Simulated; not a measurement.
# PtS2: single points about a listed cell, part 2 of 2

How do energy, forces, pressure and gap of PtS2 change under moves of single atoms, further strains and shifts, distortions that keep the symmetry? Each case is one self-consistent run.

DFT PBE, scalar-relativistic, plane waves, PAW.

## 7. Variant: ecutwfc 22.0 Ry, scf.algorithm direct_min

The COD entry's cell or inner coordinates are ideal or old and differ from later refinements, so a difference from it is no clean test against experiment.

input.yaml

```yaml
crystal:
  lattice:
    - [3.5431994758, 0.0, 0.0]
    - [-1.7715997379, 3.0685007567, 0.0]
    - [0.0, 0.0, 5.0388]
  atoms:
    - { symbol: Pt, position: [0.0, 0.0, 0.0178613956] }
    - { symbol: S, position: [0.3333333333, 0.6666666667, 0.25] }
    - { symbol: S, position: [0.6666666667, 0.3333333333, 0.75] }
basis:
  ecutwfc: "22.0 Ry"
kpoints:
  mp_grid: { grid: [12, 12, 8] }
hamiltonian:
  xc: pbe
scf:
  occupations: { method: gaussian, width: 0.05 }
  algorithm: direct_min
output:
  forces: true
  eigenvalues: true
  stress: true
```

The run is started by

```
dft run input.yaml --threads 1 --pin off --max-ram 1331MiB --backend cpu --events-out ev --progress --plain --runs-dir out
```

Output:

```text
Warning: basis.ecutwfc = 299.325248705868 eV is below the records' recommended 420 eV, and the density's cutoff is lower with it unless basis.ecutrho_ratio is high enough to keep the records' density cutoff: compare with a run at a higher cutoff
Warning: RAYON_NUM_THREADS=1 ignored (pool sized by the plan → 1); use --threads N
Engine: dft, x86_64-unknown-linux-gnu
Pseudopotentials: kind: paw
Pseudopotential: Pt, paw, valence charge 18, recommended cutoff 420 eV (normal), Pt.paw
Pseudopotential: S, paw, valence charge 6, recommended cutoff 420 eV (normal), S.paw
Functional definition: PBE
  parameter kappa = 0.804
  parameter beta = 0.06672455060314922
  exchange = pbe_x(kappa = kappa, mu = beta*pi^2/3)
  correlation = pbe_c(beta = beta)
Crystal: 3 atoms, lattice volume = 54.783 Å³
Basis set: ecut = 299.325248705868 eV, 615 PW (Γ), exchange–correlation on 40×40×60 points (8 copies of the dense FFT grid, shifted against one another)
Bands: 19, of which v1, the nominal top of the filled ones, is band 15 counted from 1 (14 counted from 0)
Symmetry: 6 space group operations
Space group: P3m1 (ITA 156), of the structure as read, at distance tolerance 3.8e-5 Å
k-points: 131 of 1152 (time reversal used)
Non-local potential: Pt, projectors of the file, l = 0: 3, l = 1: 2, l = 2: 2, l = 3: 1
Non-local potential: S, projectors of the file, l = 0: 2, l = 1: 2, l = 2: 2
PAW form: soft (Blöchl's): semilocal exchange-correlation on the pseudo side does not see the compensation charge
PAW one-centre angular grid: Pt, 590 points (default); XC on 64 Gauss nodes
PAW one-centre angular grid: S, 110 points (default); XC on 64 Gauss nodes
Initial density: superposition of atomic densities (neutral atoms: chi_scale 0, normalization atom), corrected by the library's trained network
Initial wavefunctions: pseudopotential atomic-orbital guess
Functional: x = pbe(κ = 0.804, μ = 0.2195149727645171), c = pbe(β = 0.06672455060314922)
SCF iter   1: F=—  HF=-14327.903553 eV  |F-HF|=—  |Δ(HF+E_count)|=         —  Δρ=6.22e-3  dr2=8.88e-3  ethr=1.77e-3  ⟨swp⟩=10.1  Hψ=11026  notcnv=0
preconditioner: auto → Resta (q_TF=auto, 2.468 Å⁻¹)  ε∞=7.1  [insulator: Δε(μ)=0.395 eV  Ē_g=9.544 eV  σ=0.050 eV  W_gap=1.00  n_scr=20 (ndim 8)  ℏωp=23.5 eV  f_vac=0.012  D(μ)=0.00/eV (n_scr^D=0)  ε∞_Penn≈7.1]
SCF iter   2: F=—  HF=-14327.904689 eV  |F-HF|=—  |Δ(HF+E_count)|=   1.14e-3  Δρ=2.03e-3  dr2=2.22e-3  ethr=2.96e-5  ⟨swp⟩=3.8  Hψ=6970  notcnv=0  defer=38
SCF iter   3: F=—  HF=-14327.904048 eV  |F-HF|=—  |Δ(HF+E_count)|=   6.40e-4  Δρ=4.91e-4  dr2=4.42e-4  ethr=7.40e-6  ⟨swp⟩=3.0  Hψ=5388  notcnv=0  defer=3
iter 4 solved again at ethr=7.21e-8 eV; its pass at ethr=1.47e-6 eV (dr2=2.16e-5 eV) is discarded
SCF iter   4: F=—  HF=-14327.903937 eV  |F-HF|=—  |Δ(HF+E_count)|=   1.11e-4  Δρ=1.65e-4  dr2=2.39e-5  ethr=7.21e-8  ⟨swp⟩=2.9  Hψ=9124  notcnv=0
SCF iter   5: F=—  HF=-14327.903930 eV  |F-HF|=—  |Δ(HF+E_count)|=   6.69e-6  Δρ=1.28e-5  dr2=8.83e-8  ethr=7.21e-8  ⟨swp⟩=2.0  Hψ=4457  notcnv=0
SCF iter   6: F=-14327.903930 eV  HF=-14327.903930 eV  |F-HF|=1.76e-9  |Δ(HF+E_count)|=   2.56e-8  Δρ=1.87e-6  dr2=2.29e-9  ethr=2.94e-10  ⟨swp⟩=3.8  Hψ=6259  notcnv=0
SCF 1 converged in 6 iterations: F = -14327.903930 eV  dr2 = 2.29e-9
  Residual-converged pass: ⟨swp⟩=3.0  Hψ=5071  notcnv=0  max |occ|·‖R‖ = 6.6e-6 eV (tolerance 6.7e-6 eV)  dr2=2.32e-9  dr2_onsite=6.29e-11  max |Δocc| = 5.0e-12
SCF converged after 6 iterations
Stability not checked: this state was not tested for a lower state beside it, because a direct minimisation reached the state, and no test of it is asked (direct_minimisation; see scf.lower_state_search)
Free energy (F): -14327.903930 eV
Harris-Foulkes:  -14327.903930 eV  (|F-HF|=1.76e-9)
Internal energy: -14327.903930 eV  (E = F + TS)
E sigma→0 (E₀):  -14327.903930 eV
Fermi energy:    11.321369 eV
--- Per-component energies (eV) ---
  E_band       = -314.832997
  E_kinetic    = 851.547267
  E_local      = -3002.050037  (includes V_loc(G=0)·N_el)
  E_nonlocal   = 253.474049
  E_hartree    = 1178.603727
  E_xc         = -456.259955
  E_vxc        = -478.132549  (∫ρ·V_xc dr)
  E_paw        = -10653.169108  (= ΣΔE_a)
  E_vpaw       = -296.880005  (= ΣTr[D̂ρ^β])
  E_aug_tail   = 0.000156  (compensation charges beyond the density's cutoff)
  E_ewald      = -2500.050030
  E_smearing   = -0.000000  (= −TS)
  E_closure    = 0.000000  (closes the sum)
  Σ components = -14327.903930   (vs F -14327.903930, Δ=0.00e0)
--- Forces (eV/Å), atoms counted from 1 ---
  atom   1  Pt     0.00000000     0.00000000    -1.57603613
  atom   2  S     -0.00000000    -0.00000000     0.56560174
  atom   3  S      0.00000000     0.00000000     1.01043359
  max |Σ_I F_I| component: 7.98e-7 eV/Å
--- Stress (GPa, compression-positive) ---
        4.134791       0.000000      -0.000000
        0.000000       4.134791      -0.000000
       -0.000000      -0.000000       0.833583
  P = ⅓ Tr σ = 3.0344 GPa (30.344 kbar)
--- Band table (eV; the first three rows and the last of 131) ---
  k-point 0: bands = ["-88.4864", "-42.6593", "-42.6593", "-42.5891", "-4.1990", "-1.3292", "4.0367", "4.5841", "4.5841", "7.2667", "7.2667", "8.8351", "10.0065", "10.0065", "11.1470", "12.8864", "12.8864", "15.5503", "16.3918"]
  k-point 1: bands = ["-88.4864", "-42.6602", "-42.6602", "-42.5904", "-4.1482", "-1.4632", "4.2300", "4.5881", "4.5881", "7.2597", "7.2597", "8.7964", "9.9556", "9.9556", "10.9119", "12.9817", "12.9817", "15.6577", "16.6648"]
  k-point 2: bands = ["-88.4864", "-42.6602", "-42.6602", "-42.5905", "-4.0066", "-1.7862", "4.5997", "4.5997", "4.7226", "7.2497", "7.2497", "8.6606", "9.8408", "9.8408", "10.4089", "13.2132", "13.2132", "15.9638", "17.2792"]
  k-point 130: bands = ["-88.4859", "-42.6789", "-42.6782", "-42.5884", "-2.2795", "-1.7984", "4.6692", "4.8547", "4.9932", "6.5392", "6.9200", "7.1117", "7.7471", "8.9109", "9.1410", "12.8568", "13.3292", "17.9123", "18.5065"]
```

Run time: 9.3 s. Hardware: 1 thread of an x86-64 CPU, shared host; peak memory 0.5 GiB.

```csv
run,ending,energy change,pressure (GPa),gap (eV),force (eV/Å),cycles,time
step 6,converged,0,2.7,0.36,1.56,7,5.7 s
variant,converged,+62.0 meV/atom,3.0,0.35,1.58,6,9.3 s
```

Changing the cutoff and solver moves the energy by +62.0 meV/atom, and the pressure goes from 2.7 to 3.0 GPa. The lower cutoff gives the higher energy: the smaller basis describes the state less well. The log warns that the cutoff is under what these potentials recommend, so the shift is basis error. Cost: 6 SCF cycles against 7, 9.3 s against 5.7 s. The variant is not converged in its settings.

## 8. Summary of results

This closing draws on all 2 parts.

```
step                             case  energy (meV/atom)  pressure (GPa)  largest force (eV/Å)  gap on the mesh (eV)
   2  a change within the space group               +0.0           -11.4                  1.42                  0.12
   5       a change within a subgroup             +247.6            35.2                  3.00                  0.56
   6          a single atom displaced              -65.1             2.7                  1.56                  0.36
```

Energies are counted from step 2, with the smearing taken to zero. 

Among the distorted cells of the listed formula and level the largest force, 3.00 eV/Å, comes in step 5, shared by 2 atoms. Among the distorted cells of the listed formula and level the gap runs from 0.12 eV to 0.56 eV. Spin-orbit coupling is left out, which matters for the bands of Pt.

These are semilocal Kohn-Sham gaps, which aren't the measured quantity. Such gaps usually fall short of the measured ones.
